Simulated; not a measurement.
# W: response to strain

W is deformed so: zz strain of +2 %. What stress and forces result, by LAPW, PAW and all-electron datasets made for the crystal?

Method: DFT PBEsol, scalar-relativistic.

## 1. Starting point

Symmetry: Fm-3m, No. 225, cubic system. Conventional cell: a = 4.060 Å, b = 4.060 Å, c = 4.060 Å, α = 90.00°, β = 90.00°, γ = 90.00°. W (site symmetry m-3m) has 12 W at 2.87 Å as nearest neighbours.

Coordinates:

```xyz
1
Lattice="0.0000 2.0300 2.0300 2.0300 0.0000 2.0300 2.0300 2.0300 0.0000" Properties=species:S:1:pos:R:3 pbc="T T T"
W     0.0000    0.0000    0.0000
```

## 2. The deformed structure

Space group Fm-3m before, I4/mmm after.

## 3. LAPW, all electrons

Input file input.yaml:

```yaml
crystal:
  lattice:
    - [0.0, 2.03, 2.0706]
    - [2.03, 0.0, 2.0706]
    - [2.03, 2.03, 0.0]
  atoms:
    - { symbol: W, position: [0.0, 0.0, 0.0] }
kpoints:
  mp_grid: { grid: [14, 14, 14] }
  band_path:
    path:
      - [0.0, 0.0, 0.0]
      - [0.0, 0.5, 0.5]
      - [0.25, 0.75, 0.5]
      - [0.0, 0.5, 0.0]
      - [0.0, 0.0, 0.0]
      - [0.5, 0.5, 0.0]
      - [0.3701460977, 0.6298539023, 0.0]
      - [-0.3701460977, 0.3701460977, 0.0]
      - [0.0, 0.0, 0.0]
    npoints: 5
scf:
  occupations: { method: fermi_dirac, width: 0.05 }
hamiltonian:
  xc: pbesol
  pseudopotentials: { kind: all_electron, lapw: { basis_error: 0.001 } }
output:
  forces: true
  stress: true
  eigenvalues: true
```

On the command line:

```bash
dft run input.yaml --threads 1 --pin off --max-ram 3072MiB --backend cpu --events-out ev --progress --plain --runs-dir out
```

Log, shortened:

```text
LAPW: plane waves up to 8.148 Å⁻¹, error target 1.0e-3 eV per atom; small_component_spin mean_spin; W in spheres of 1.435 Å, 38 of its electrons in bands, Dirac shells []
[...]
Pseudopotentials: kind: all_electron
Pseudopotential: W, LAPW, valence charge 38, Koelling and Harmon's equation, gaussian nucleus
Functional definition: PBEsol
[...]
Crystal: 1 atoms, lattice volume = 17.065 Å³
Basis set: ecut = 252.92304609798072 eV, 169 PW (Γ), FFT grids on a1−a2, a2, a3, exchange–correlation at level 2
Bands: 23, of which v1, the nominal top of the filled ones, is band 19 counted from 1 (18 counted from 0)
Symmetry: 16 space group operations
Space group: I4/mmm (ITA 139), of the structure as read, at distance tolerance 2.6e-5 Å
k-points: 244 of 2744
[...]
SCF iter   1: F=—  HF=-439073.669819 eV  |F-HF|=—  |Δ(HF+E_count)|=         —  Δρ=3.16e-2  dr2=9.31e-2  ethr=2.43e-4  ⟨swp⟩=2.9  Hψ=35459  notcnv=0
[...]
the basis was enlarged: its passes take 621.2 KiB over the memory plan, 1 of 1 planned eigensolver slots
[...]
SCF iter   8: F=-439073.438493 eV  HF=-439073.438493 eV  |F-HF|=2.73e-8  |Δ(HF+E_count)|=   3.36e-7  Δρ=2.19e-5  dr2=7.28e-8  ethr=4.44e-9  ⟨swp⟩=2.0  Hψ=16643  notcnv=0
[...]
NSCF: frozen V_eff on 41 k-points
SCF converged after 8 iterations
Free energy (F): -439073.438493 eV
[...]
E sigma→0 (E₀):  -439073.433231 eV
Entropy (-TS):   -0.010524 eV (-10.524 meV/atom)
Fermi energy:    26.245551 eV
[...]
--- Forces (eV/Å), atoms counted from 1 ---
  atom   1  W     -0.00000000     0.00000000     0.00000000
[...]
--- Stress (GPa, compression-positive) ---
      -19.134495       0.000000       0.000000
        0.000000     -19.134495      -0.000000
        0.000000      -0.000000     -13.470644
  P = ⅓ Tr σ = -17.2465 GPa (-172.465 kbar)
--- Band table (eV; the first three rows and the last of 244) ---
  k-point 0: bands = ["-206.2609", "-206.2572", "-206.2388", "-206.2388", "-206.2312", "-47.3859", "-11.1127", "-11.0926", "-11.0926", "-1.6220", "-1.6217", "-1.6217", "-1.6049", "-1.5822", "-1.5731", "-1.5731", "17.4579", "25.5640", "25.8117", "25.8117", "28.4821", "28.8581", "38.9976"]
[...]
```

Wall time 27 s (1 thread of Arm Neoverse V2, shared host); peak memory 0.44 GiB.

Result: pressure -17.25 GPa; no gap.

## 4. PAW on the default files

Input file input.yaml:

```yaml
crystal:
  lattice:
    - [0.0, 2.03, 2.0706]
    - [2.03, 0.0, 2.0706]
    - [2.03, 2.03, 0.0]
  atoms:
    - { symbol: W, position: [0.0, 0.0, 0.0] }
kpoints:
  mp_grid: { grid: [14, 14, 14] }
scf:
  occupations: { method: fermi_dirac, width: 0.05 }
hamiltonian:
  xc: pbesol
  pseudopotentials: { kind: paw }
output:
  forces: true
  stress: true
  eigenvalues: true
  efg: { contact_densities: true }
```

On the command line:

```bash
dft run input.yaml --threads 1 --pin off --max-ram 3072MiB --backend cpu --events-out ev --progress --plain --runs-dir out
```

Log, shortened:

```text
W: output.efg is read without spin–orbit coupling, which moves field gradients at and beside such atoms by some per cent and up to a factor of two; PAW files take it under magnetization.noncollinear and magnetization.spin_orbit
[...]
Pseudopotentials: kind: paw
Pseudopotential: W, paw, valence charge 14, recommended cutoff 420 eV (normal)
Functional definition: PBEsol
[...]
Crystal: 1 atoms, lattice volume = 17.065 Å³
Basis set: ecut = 420 eV, 331 PW (Γ), exchange–correlation on 40×40×40 points (8 copies of the dense FFT grid, shifted against one another)
Bands: 11, of which v1, the nominal top of the filled ones, is band 7 counted from 1 (6 counted from 0)
Symmetry: 16 space group operations
Space group: I4/mmm (ITA 139), of the structure as read, at distance tolerance 2.6e-5 Å
k-points: 244 of 2744
[...]
SCF converged after 6 iterations
Free energy (F): -10256.018059 eV
[...]
E sigma→0 (E₀):  -10256.012798 eV
Entropy (-TS):   -0.010522 eV (-10.522 meV/atom)
Fermi energy:    20.173760 eV
[...]
--- Forces (eV/Å), atoms counted from 1 ---
  atom   1  W      0.00000000     0.00000000    -0.00000000
[...]
--- Stress (GPa, compression-positive) ---
      -19.249381       0.000000       0.000000
        0.000000     -19.249381       0.000000
        0.000000       0.000000     -13.592160
  P = ⅓ Tr σ = -17.3636 GPa (-173.636 kbar)
--- PAW observables at the nuclei: V_zz in 10²¹ V/m², potentials from the cell's mean, atoms counted from 1 ---
  atom   1  W  V_zz =    -0.863927   η = 0.0000   by run symmetry: allowed
            electrostatic potential = -14819.037071 V   contact ρ = 8810977.236971 e/Å³
--- Band table (eV; the first three rows and the last of 244) ---
  k-point 0: bands = ["-53.4647", "-17.1841", "-17.1639", "-17.1639", "11.3888", "19.4926", "19.7401", "19.7401", "22.4094", "22.7852", "32.9456"]
[...]
```

It took 3.3 s on 1 thread of Arm Neoverse V2, shared host; peak memory 0.36 GiB.

In short: pressure -17.36 GPa; no gap; Vzz W -0.86 (η = 0.00) (10²¹ V/m²).

## 5. All-electron PAW on datasets made for the crystal

input.yaml, as its differences from that of step 4:

```diff
@@ -13,3 +13,3 @@
   xc: pbesol
-  pseudopotentials: { kind: paw }
+  pseudopotentials: { kind: all_electron, datasets: crystal }
 output:
```

On the command line:

```bash
dft run input.yaml --threads 1 --pin off --max-ram 3072MiB --backend cpu --events-out ev --progress --plain --runs-dir out
```

Log, shortened:

```text
[...]
W: output.efg is read without spin–orbit coupling, which moves field gradients at and beside such atoms by some per cent and up to a factor of two; PAW files take it under magnetization.noncollinear and magnetization.spin_orbit
[...]
Pseudopotentials: kind: all_electron
Pseudopotential: W, paw, valence charge 28, recommended cutoff 300 eV (normal), Koelling and Harmon's equation, gaussian nucleus
Functional definition: PBEsol
[...]
Crystal: 1 atoms, lattice volume = 17.065 Å³
Basis set: ecut = 300 eV, 181 PW (Γ), exchange–correlation on 36×36×36 points (8 copies of the dense FFT grid, shifted against one another)
Bands: 7, of which v1, the nominal top of the filled ones, is band 3 counted from 1 (2 counted from 0)
Symmetry: 16 space group operations
Space group: I4/mmm (ITA 139), of the structure as read, at distance tolerance 2.6e-5 Å
k-points: 244 of 2744
[...]
Fermi energy:    26.245532 eV
[...]
  The terms above E_closure are by the made datasets' own strengths, without shells solved beside the bands.
--- Forces (eV/Å), atoms counted from 1 ---
  atom   1  W     -0.00000000    -0.00000000     0.00000000
[...]
--- Stress (GPa, compression-positive) ---
      -19.135392       0.000000       0.000000
        0.000000     -19.135392       0.000000
        0.000000       0.000000     -13.470574
  P = ⅓ Tr σ = -17.2471 GPa (-172.471 kbar)
  It holds what live shells' own plane waves past their cutoff add
--- PAW observables at the nuclei: V_zz in 10²¹ V/m², potentials from the cell's mean, atoms counted from 1 ---
  atom   1  W  V_zz =    -0.806937   η = -0.0000   by run symmetry: allowed
            electrostatic potential = -14816.276116 V   contact ρ = 8806507.470597 e/Å³
--- Band table (eV; the first three rows and the last of 244) ---
  k-point 0: bands = ["17.4579", "25.5639", "25.8117", "25.8117", "28.4822"]
[...]
```

Wall time 9.5 s (1 thread of Arm Neoverse V2, shared host); peak memory 0.45 GiB.

This run gives: pressure -17.25 GPa; no gap; Vzz W -0.81 (η = 0.00) (10²¹ V/m²).

## 6. Side by side

Stress (GPa, compression positive):

| method | xx | yy | zz | yz | xz | xy |
| --- | --- | --- | --- | --- | --- | --- |
| LAPW | -19.13 | -19.13 | -13.47 | 0.00 | 0.00 | 0.00 |
| PAW | -19.25 | -19.25 | -13.59 | 0.00 | 0.00 | 0.00 |
| crystal datasets | -19.14 | -19.14 | -13.47 | 0.00 | 0.00 | 0.00 |

| method | pressure (GPa) | Vzz W (10²¹ V/m²) | SCF cycles, all passes |
| --- | --- | --- | --- |
| LAPW | -17.25 | – | 8 |
| PAW | -17.36 | -0.86 | 6 |
| crystal datasets | -17.25 | -0.81 | 7 |

## 7. Summary of results

| quantity | value |
| --- | --- |
| pressure | LAPW -17.25, PAW -17.36, crystal datasets -17.25 GPa |
| largest shear or deviatoric stress (LAPW) | 3.78 GPa |

What this shows: The largest part of the stress beyond the pressure is 3.78 GPa in size, in the zz component. No run of the undeformed cell stands beside it, so the pressure holds what the given cell had before the change. PAW: stress within 0.12 GPa of LAPW. Crystal datasets: stress within 0.01 GPa of LAPW. Spin-orbit coupling is left out, though the cell holds W; in elements this heavy it can shift bands and gaps by tenths of an eV.
